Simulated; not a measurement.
# C₂H₈S₂Si: single points with varied inputs

How do the results and run time of C₂H₈S₂Si respond when the settings are drawn wide?

Method: the settings change from run to run; program: unnamed code, Gaussian basis.

## 1. The molecule

An earlier PBE0-D4 in a triple-zeta def2 set relaxation fixed the geometry.

SMILES `CCSS[SiH3]`, 13 atoms, charge 0, spin multiplicity 1.

Atoms are counted from 1 here; the program's logs count them from 0.

Bond lengths: C1–C2 1.512 Å, C1–H6 1.093 Å, C1–H7 1.091 Å, C1–H8 1.092 Å, C2–S3 1.811 Å, C2–H9 1.095 Å, C2–H10 1.092 Å, S3–S4 2.061 Å, S4–Si5 2.140 Å, Si5–H11 1.488 Å, Si5–H12 1.485 Å, Si5–H13 1.483 Å. Angles: C2–C1–H6 110.3°, C2–C1–H7 111.1°, C2–C1–H8 110.7°, H6–C1–H7 108.5°, H6–C1–H8 107.9°, H7–C1–H8 108.3°, C1–C2–S3 114.3°, C1–C2–H9 111.4°, C1–C2–H10 111.9°, S3–C2–H9 103.0°, S3–C2–H10 108.4°, H9–C2–H10 107.3°, C2–S3–S4 102.5°, S3–S4–Si5 95.8°, S4–Si5–H11 106.9°, S4–Si5–H12 110.0°, S4–Si5–H13 110.4°, H11–Si5–H12 109.7° and more.

## 2. BLYP/cc-pVTZ-DK

This run has a point charge of 1.00 e beside it, D3(BJ) with three-body dispersion.

in.yaml

```yaml
crystal:
  periodic: [false, false, false]
  atoms:
    - {symbol: C, position_ang: [-1.759213, 0.914114, 0.937150]}
    - {symbol: C, position_ang: [-0.348541, 1.192253, 0.469336]}
    - {symbol: S, position_ang: [0.906526, 0.114267, 1.205262]}
    - {symbol: S, position_ang: [0.406982, -1.735549, 0.445478]}
    - {symbol: Si, position_ang: [1.658506, -1.605054, -1.285867]}
    - {symbol: H, position_ang: [-2.459409, 1.609808, 0.466807]}
    - {symbol: H, position_ang: [-1.841278, 1.019523, 2.020335]}
    - {symbol: H, position_ang: [-2.061398, -0.099976, 0.668379]}
    - {symbol: H, position_ang: [-0.018186, 2.193354, 0.766351]}
    - {symbol: H, position_ang: [-0.260988, 1.130197, -0.617631]}
    - {symbol: H, position_ang: [1.433640, -2.844644, -2.076802]}
    - {symbol: H, position_ang: [1.280951, -0.419356, -2.096379]}
    - {symbol: H, position_ang: [3.082909, -1.503538, -0.887620]}
basis:
  gaussian: {orbitals: cc-pVTZ-DK, point_charges: [{charge: 1.00, position_ang: [6.433, -0.406, 0.244]}]}
hamiltonian: {xc: {name: BLYP}, dispersion: d3bjatm}
output: {forces: true}
```

The run is started by

```
> dft run in.yaml --threads 4 --pin off --events-out ev --progress --plain --max-ram 10444MiB
```

Standard output (excerpt; [...] marks lines left out):

```text
Functional definition: BLYP
  name "BLYP"
  cite "Becke, Phys. Rev. A 38, 3098 (1988) doi:10.1103/PhysRevA.38.3098"
  cite "Lee, Yang & Parr, Phys. Rev. B 37, 785 (1988) doi:10.1103/PhysRevB.37.785"
[...]
1619 factors; their error is unknown
[...]
mean field -31831.00286320 eV, -1169.7677793938 hartree, gradient 1.8e-5 eV, S^2 0.000000; 0 other end points of the search recorded, 0 dependent functions left out
[...]
reference -31831.00326662 eV, -1169.7677942192 hartree; 33, 33 occupied and 241, 241 virtual orbitals, 1619 factors
Total energy: -31831.80889073 eV, -1169.7974003593 hartree
Relativity: scalar
Atom 0 at    -1.759213     0.914114     0.937150 Å, force    -0.266504    -0.069818     0.107608 eV/Å
Atom 1 at    -0.348541     1.192253     0.469336 Å, force    -0.183653     0.505379    -0.363661 eV/Å
Atom 2 at     0.906526     0.114267     1.205262 Å, force     0.774851     0.438637     0.732099 eV/Å
Atom 3 at     0.406982    -1.735549     0.445478 Å, force    -0.308770    -0.927689    -0.000290 eV/Å
Atom 4 at     1.658506    -1.605054    -1.285867 Å, force    -0.398034    -0.122713    -0.414224 eV/Å
Atom 5 at    -2.459409     1.609808     0.466807 Å, force    -0.076661     0.072743    -0.054212 eV/Å
Atom 6 at    -1.841278     1.019523     2.020335 Å, force    -0.031847     0.014383     0.126496 eV/Å
Atom 7 at    -2.061398    -0.099976     0.668379 Å, force    -0.067951    -0.104284    -0.030768 eV/Å
Atom 8 at    -0.018186     2.193354     0.766351 Å, force     0.035960     0.129438     0.028304 eV/Å
Atom 9 at    -0.260988     1.130197    -0.617631 Å, force     0.006230     0.007272    -0.123037 eV/Å
Atom 10 at     1.433640    -2.844644    -2.076802 Å, force     0.124815    -0.054680    -0.043563 eV/Å
Atom 11 at     1.280951    -0.419356    -2.096379 Å, force     0.125846     0.077366    -0.018265 eV/Å
Atom 12 at     3.082909    -1.503538    -0.887620 Å, force     0.379386     0.060398     0.061188 eV/Å
Dipole moment:    -0.536091     0.277235    -0.183963 e Å
```

Run time: 6.5 s. Hardware: 4 threads of Intel Xeon at 2.50GHz, shared host.

Largest force 1.153 eV/Å, dipole 3.03 D.

## 3. wB97X/ANO-RCC-VTZP

Set apart from the defaults: charge +1, multiplicity 2, restricted open-shell orbitals, density fitting with cc-pVTZ-jkfit, a grid of angular degree 23.

Edit in.yaml of step 2 so:

```diff
@@ -17,4 +17,5 @@
 basis:
-  gaussian: {orbitals: cc-pVTZ-DK, point_charges: [{charge: 1.00, position_ang: [6.433, -0.406, 0.244]}]}
-hamiltonian: {xc: {name: BLYP}, dispersion: d3bjatm}
-output: {forces: true}
+  gaussian: {orbitals: ANO-RCC-VTZP, fitting: {mean_field: cc-pVTZ-jkfit}, final_grid: {core_spheres: 8, valence_spheres: 7, degree: 23}}
+total_charge: 1
+magnetization: {spin_polarized: false, initial_magnetization: 1}
+hamiltonian: {xc: {name: wB97X}}
```

Same command.

Standard output (excerpt; [...] marks lines left out):

```text
Functional definition: wB97X
  name "wB97X"
  cite "Chai & Head-Gordon, J. Chem. Phys. 128, 084106 (2008) doi:10.1063/1.2834918"
  cite "Becke, J. Chem. Phys. 107, 8554 (1997) doi:10.1063/1.475007"
[...]
  # The coefficients of nought are those of the uniform gas.
[...]
      + exact_x_lr(omega)
[...]
      + integral(e_c_pw_opposite_spin*poly(b97_u_opposite, 1, cos1, cos2, cos3, cos4))
761 factors; integrals over basis functions are off by at most 4.4e-1 eV
761 factors; integrals over basis functions are off by at most 1.5e-3 eV
[...]
mean field -31823.25717204 eV, -1169.4831304942 hartree, gradient 4.1e-5 eV, S^2 0.750000; 2 other end points of the search recorded, 0 dependent functions left out
reference -31823.25712552 eV, -1169.4831287843 hartree; 33, 32 occupied and 241, 242 virtual orbitals, 761 factors
Total energy: -31823.25712552 eV, -1169.4831287843 hartree
Relativity: scalar
```

It took 46 s on 4 threads of Intel Xeon at 2.50GHz, shared host; peak memory 1.3 GiB.

## 4. B2PLYP/def2-mTZVP

Set apart from the defaults: atoms shaken by 0.03 Å, a grid of angular degree 23, a point charge of 2.00 e beside it.

in.yaml

```yaml
crystal:
  periodic: [false, false, false]
  atoms:
    - {symbol: C, position_ang: [-1.786827, 0.904809, 0.937105]}
    - {symbol: C, position_ang: [-0.362385, 1.225677, 0.432658]}
    - {symbol: S, position_ang: [0.912046, 0.128408, 1.173260]}
    - {symbol: S, position_ang: [0.446601, -1.709838, 0.411094]}
    - {symbol: Si, position_ang: [1.701198, -1.642351, -1.287131]}
    - {symbol: H, position_ang: [-2.428666, 1.575346, 0.442063]}
    - {symbol: H, position_ang: [-1.841029, 1.023319, 1.991491]}
    - {symbol: H, position_ang: [-2.030968, -0.100832, 0.684081]}
    - {symbol: H, position_ang: [-0.028707, 2.218174, 0.724203]}
    - {symbol: H, position_ang: [-0.267390, 1.122865, -0.609617]}
    - {symbol: H, position_ang: [1.486209, -2.864818, -2.047677]}
    - {symbol: H, position_ang: [1.275044, -0.452141, -2.082809]}
    - {symbol: H, position_ang: [3.130985, -1.478906, -0.832715]}
basis:
  gaussian: {orbitals: def2-mTZVP, final_grid: {core_spheres: 8, valence_spheres: 7, degree: 23}, point_charges: [{charge: 2.00, position_ang: [5.936, 0.262, -0.181]}]}
hamiltonian: {xc: {name: B2PLYP}}
output: {forces: true}
```

Same command.

Standard output (excerpt; [...] marks lines left out):

```text
Functional definition: B2PLYP
  name "B2PLYP"
  cite "Grimme, J. Chem. Phys. 124, 034108 (2006) doi:10.1063/1.2148954"
  cite "Becke, Phys. Rev. A 38, 3098 (1988) doi:10.1103/PhysRevA.38.3098"
  cite "Lee, Yang & Parr, Phys. Rev. B 37, 785 (1988) doi:10.1103/PhysRevB.37.785"
[...]
1210 factors; integrals over basis functions are off by at most 1.1e-3 eV
[...]
mean field -31734.97145473 eV, -1166.2386902250 hartree, gradient 1.7e-6 eV, S^2 0.000000; 0 other end points of the search recorded, 0 dependent functions left out
17 core orbitals not correlated: weight in the atoms' cores, before any rotation towards them, 1.000 or more for the frozen orbitals, at most 0.000 for the correlated occupied ones
reference -31734.97164527 eV, -1166.2386972272 hartree; 16, 16 occupied and 95, 95 virtual orbitals, 1210 factors
second order -20.90409317 eV of doubles, -0.00000000 eV of singles
[...]
Atom 3 at     0.446601    -1.709838     0.411094 Å, force    -0.318745    -1.156217     0.091271 eV/Å
Atom 4 at     1.701198    -1.642351    -1.287131 Å, force    -0.952141     0.496467    -0.209135 eV/Å
Atom 5 at    -2.428666     1.575346     0.442063 Å, force    -1.122399     0.735440    -0.459120 eV/Å
Atom 6 at    -1.841029     1.023319     1.991491 Å, force    -0.156544     0.183429     0.850317 eV/Å
Atom 7 at    -2.030968    -0.100832     0.684081 Å, force    -0.376993    -0.683955    -0.221454 eV/Å
Atom 8 at    -0.028707     2.218174     0.724203 Å, force    -0.098678     0.156635     0.029021 eV/Å
Atom 9 at    -0.267390     1.122865    -0.609617 Å, force    -0.090488     0.019781    -1.364019 eV/Å
Atom 10 at     1.486209    -2.864818    -2.047677 Å, force     0.327564    -0.327422    -0.173072 eV/Å
Atom 11 at     1.275044    -0.452141    -2.082809 Å, force     0.572576    -0.151942     0.059447 eV/Å
Atom 12 at     3.130985    -1.478906    -0.832715 Å, force     0.526943     0.288049    -0.166603 eV/Å
Dipole moment:    -0.944082     0.182522    -0.281748 e Å
```

Wall time 9.1 s (4 threads of Intel Xeon at 2.50GHz, shared host).

Largest force 2.114 eV/Å, dipole 4.81 D.

## 5. rPW86-PBE/cc-pVDZ

Set apart from the defaults: multiplicity 3, atoms shaken by 0.03 Å.

in.yaml

```yaml
crystal:
  periodic: [false, false, false]
  atoms:
    - {symbol: C, position_ang: [-1.728893, 0.920265, 0.923695]}
    - {symbol: C, position_ang: [-0.384110, 1.239352, 0.493389]}
    - {symbol: S, position_ang: [0.900071, 0.105104, 1.201396]}
    - {symbol: S, position_ang: [0.349948, -1.704234, 0.458272]}
    - {symbol: Si, position_ang: [1.684632, -1.587954, -1.257185]}
    - {symbol: H, position_ang: [-2.439314, 1.643430, 0.509683]}
    - {symbol: H, position_ang: [-1.838444, 0.990721, 2.057784]}
    - {symbol: H, position_ang: [-2.048147, -0.138629, 0.626840]}
    - {symbol: H, position_ang: [0.008751, 2.139880, 0.788064]}
    - {symbol: H, position_ang: [-0.272184, 1.133207, -0.552904]}
    - {symbol: H, position_ang: [1.416392, -2.846445, -2.101266]}
    - {symbol: H, position_ang: [1.271294, -0.469159, -2.149586]}
    - {symbol: H, position_ang: [3.082013, -1.546467, -0.885941]}
basis:
  gaussian: {orbitals: cc-pVDZ}
magnetization: {spin_polarized: true, initial_magnetization: 2}
hamiltonian: {xc: {name: rPW86-PBE}}
```

Same command.

Standard output:

```text
Functional definition: rPW86-PBE
  name "rPW86-PBE"
  cite "Murray, Lee & Langreth, J. Chem. Theory Comput. 5, 2754 (2009) doi:10.1021/ct900365q"
  cite "Perdew, Burke & Ernzerhof, Phys. Rev. Lett. 77, 3865 (1996) doi:10.1103/PhysRevLett.77.3865"
  parent pbe
  exchange = rpw86_x
  correlation = pbe_c
1564 factors; their error is unknown
mean field evaluation 1: about -31770.3493 eV, gradient 4.6e1 eV
mean field evaluation 2: about -31726.8887 eV, gradient 9.0e1 eV
mean field evaluation 4: about -31781.0164 eV, gradient 1.1e1 eV
mean field evaluation 8: about -31781.7471 eV, gradient 7.3e-1 eV
mean field evaluation 16: about -31781.6999 eV, gradient 2.5e-3 eV
mean field evaluation 32: about -31779.2058 eV, gradient 1.1e1 eV
mean field -31781.69990528 eV, -1167.9559291092 hartree, gradient 9.6e-6 eV, S^2 2.003738; 6 other end points of the search recorded, 0 dependent functions left out
reference -31781.70002364 eV, -1167.9559334589 hartree; 34, 32 occupied and 88, 90 virtual orbitals, 1564 factors
Total energy: -31781.70002364 eV, -1167.9559334589 hartree
```

Run time: 18 s. Hardware: 4 threads of Intel Xeon at 2.50GHz, shared host.

⟨S²⟩ 2.004.

(Part 1 of 2 ends here.)
